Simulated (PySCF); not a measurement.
# KSi⁺ at other levels of theory, part 3 of 3

PySCF 2.14.0; each run moves one setting of the base script, with the edits that it forces.

## Step 5: M06 (UKS)

Run 3 changes functional: none (Hartree–Fock) → m06; SCF type: UHF → UKS; step after the SCF: mp2 → analyze.

File input.py:

```python
from pyscf import gto, dft

mol = gto.M(
    atom='K 0 0 0; Si 0 0 2.844',
    basis='crenbl',
    ecp={'K': 'crenbl', 'Si': 'crenbl'},
    charge=1,
    spin=0,
    verbose=4,
)
mf = dft.UKS(mol, xc='m06')
mf.kernel()
mf.mulliken_pop()
mf.dip_moment()
print('orbital energies (hartree):', [e[max(0, n-3):n+3].round(4) for e, n in zip(mf.mo_energy, mol.nelec)])
```

Launch:

```
OMP_NUM_THREADS=1 python input.py
```

Log:

```text
PySCF version 2.14.0

[INPUT] verbose = 4
[INPUT] num. atoms = 2
[INPUT] num. electrons = 12
[INPUT] charge = 1
[INPUT] spin (= nelec alpha-beta = 2S) = 0
[INPUT] symmetry False subgroup None
[INPUT] Mole.unit = angstrom
[INPUT] Symbol           X                Y                Z      unit          X                Y                Z       unit  Magmom
[INPUT]  1 K      0.000000000000   0.000000000000   0.000000000000 AA    0.000000000000   0.000000000000   0.000000000000 Bohr   0.0
[INPUT]  2 Si     0.000000000000   0.000000000000   2.844000000000 AA    0.000000000000   0.000000000000   5.374381098263 Bohr   0.0

nuclear repulsion = 6.6984457078481
number of shells = 17
number of NR pGTOs = 33
number of NR cGTOs = 33
basis = crenbl
ecp = {'K': 'crenbl', 'Si': 'crenbl'}

******** <class 'pyscf.dft.uks.UKS'> ********
method = UKS
initial guess = minao
damping factor = 0
level_shift factor = 0
DIIS = <class 'pyscf.scf.diis.CDIIS'>
diis_start_cycle = 1
diis_space = 8
diis_damp = 0
SCF conv_tol = 1e-09
SCF conv_tol_grad = None
SCF max_cycles = 50
direct_scf = True
direct_scf_tol = 1e-13
number electrons alpha = 6  beta = 6
XC library pyscf.dft.libxc version 7.0.0
    S. Lehtola, C. Steigemann, M. J.T. Oliveira, and M. A.L. Marques.,  SoftwareX 7, 1–5 (2018)
XC functionals = m06
    Y. Zhao and D. G. Truhlar.,  Theor. Chem. Acc. 120, 215 (2008)
    Y. Zhao and D. G. Truhlar.,  Theor. Chem. Acc. 120, 215 (2008)
radial grids:
    Treutler-Ahlrichs [JCP 102, 346 (1995); DOI:10.1063/1.469408] (M4) radial grids

becke partition: Becke, JCP 88, 2547 (1988); DOI:10.1063/1.454033
pruning grids: <function nwchem_prune>
grids dens level: 3
symmetrized grids: False
atomic radii adjust function: <function treutler_atomic_radii_adjust>
small_rho_cutoff = 0
Set gradient conv threshold to 3.16228e-05
tot grids = 39224
init E= -0.0542444687100767
[... the frontier-level lines of each cycle are left out ...]
cycle= 1 E= -31.6788603117115  delta_E= -31.6  |g|= 0.192  |ddm|= 2.58
cycle= 2 E= -31.6924830157944  delta_E= -0.0136  |g|= 0.0386  |ddm|= 0.573
cycle= 3 E= -31.6942770131025  delta_E= -0.00179  |g|= 0.0119  |ddm|= 0.227
cycle= 4 E= -31.6945460694692  delta_E= -0.000269  |g|= 0.00217  |ddm|= 0.074
cycle= 5 E= -31.6945509896155  delta_E= -4.92e-06  |g|= 0.000346  |ddm|= 0.00755
cycle= 6 E= -31.6945510899044  delta_E= -1e-07  |g|= 3.78e-05  |ddm|= 0.00136
cycle= 7 E= -31.694551092434  delta_E= -2.53e-09  |g|= 7.65e-06  |ddm|= 0.000274
cycle= 8 E= -31.6945510924815  delta_E= -4.75e-11  |g|= 6.33e-07  |ddm|= 3.81e-05
Extra cycle  E= -31.6945510924818  delta_E= -2.77e-13  |g|= 1.42e-07  |ddm|= 2.01e-06
converged SCF energy = -31.6945510924818  <S^2> = 5.3290705e-15  2S+1 = 1
 ** Mulliken pop       alpha | beta **
pop of  0 K 3s       -0.14554 | -0.14554
pop of  0 K 4s        0.57070 | 0.57070
pop of  0 K 5s        0.57289 | 0.57289
pop of  0 K 6s        0.08264 | 0.08264
pop of  0 K 7s       -0.02205 | -0.02205
pop of  0 K 3px      -0.00540 | -0.00540
pop of  0 K 3py      -0.00540 | -0.00540
pop of  0 K 3pz      -0.00556 | -0.00556
pop of  0 K 4px       0.30700 | 0.30700
pop of  0 K 4py       0.30700 | 0.30700
pop of  0 K 4pz       0.31607 | 0.31607
pop of  0 K 5px       0.39981 | 0.39981
pop of  0 K 5py       0.39981 | 0.39981
pop of  0 K 5pz       0.39838 | 0.39838
pop of  0 K 6px       0.29830 | 0.29830
pop of  0 K 6py       0.29830 | 0.29830
pop of  0 K 6pz       0.29649 | 0.29649
pop of  1 Si 3s        0.00001 | 0.00001
pop of  1 Si 4s       -0.09995 | -0.09995
pop of  1 Si 5s        0.67445 | 0.67445
pop of  1 Si 6s        0.43261 | 0.43261
pop of  1 Si 3px      -0.00000 | -0.00000
pop of  1 Si 3py      -0.00000 | -0.00000
pop of  1 Si 3pz      -0.00037 | -0.00037
pop of  1 Si 4px      -0.00000 | -0.00000
pop of  1 Si 4py      -0.00000 | -0.00000
pop of  1 Si 4pz      -0.00368 | -0.00368
pop of  1 Si 5px       0.00003 | 0.00003
pop of  1 Si 5py       0.00003 | 0.00003
pop of  1 Si 5pz       0.43160 | 0.43160
pop of  1 Si 6px       0.00027 | 0.00027
pop of  1 Si 6py       0.00027 | 0.00027
pop of  1 Si 6pz       0.50129 | 0.50129
In total             6.00000 | 6.00000
 ** Mulliken atomic charges   ( Nelec_alpha | Nelec_beta ) **
charge of  0K =      0.87313  (     4.06344      4.06344 )
charge of  1Si =      0.12687  (     1.93656      1.93656 )

WARN: System has nonzero charge 1; the dipole moment is origin-dependent.
Location of origin: [0. 0. 0.]

Dipole moment(X, Y, Z, Debye):  0.00000, -0.00000,  1.37580
orbital energies (hartree): [array([-0.9482, -0.6179, -0.3388, -0.2612, -0.2612, -0.1959]), array([-0.9482, -0.6179, -0.3388, -0.2612, -0.2612, -0.1959])]
```

It took 3.6 s on 1 thread of AMD EPYC 7R13, shared host; peak memory 0.18 GiB.

Outcome: E(SCF) = -31.694551 Eh, 8 cycles.

## Step 6: Side by side

This closing draws on all 3 parts.

| run | E(SCF) (hartree) | from base (eV) | cycles | gap (eV) | after the SCF |
| --- | --- | --- | --- | --- | --- |
| base | -31.361125 | 0 | 8 | 6.85 | MP2 correlation -1.696 eV |
| SCF alone | -31.361125 | 0.0000 | 8 | 6.85 | n/a |
| geometry optimisation | -31.361125 | 0.0000 | 8 | 6.85 | bond 3.803 Å, -1.013 eV |
| m06 (UKS) | -31.694551 | not comparable | 8 | 2.11 | n/a |

SCF columns refer to the geometry typed in the script.

Wall time on 1 thread of AMD EPYC 7R13, shared host, start-up included: base 1.4 s; SCF alone 0.89 s; geometry optimisation 3.2 s; m06 (UKS) 3.6 s.

**Reading.** Total energies of different functionals can't be compared with each other; differences within one functional can.
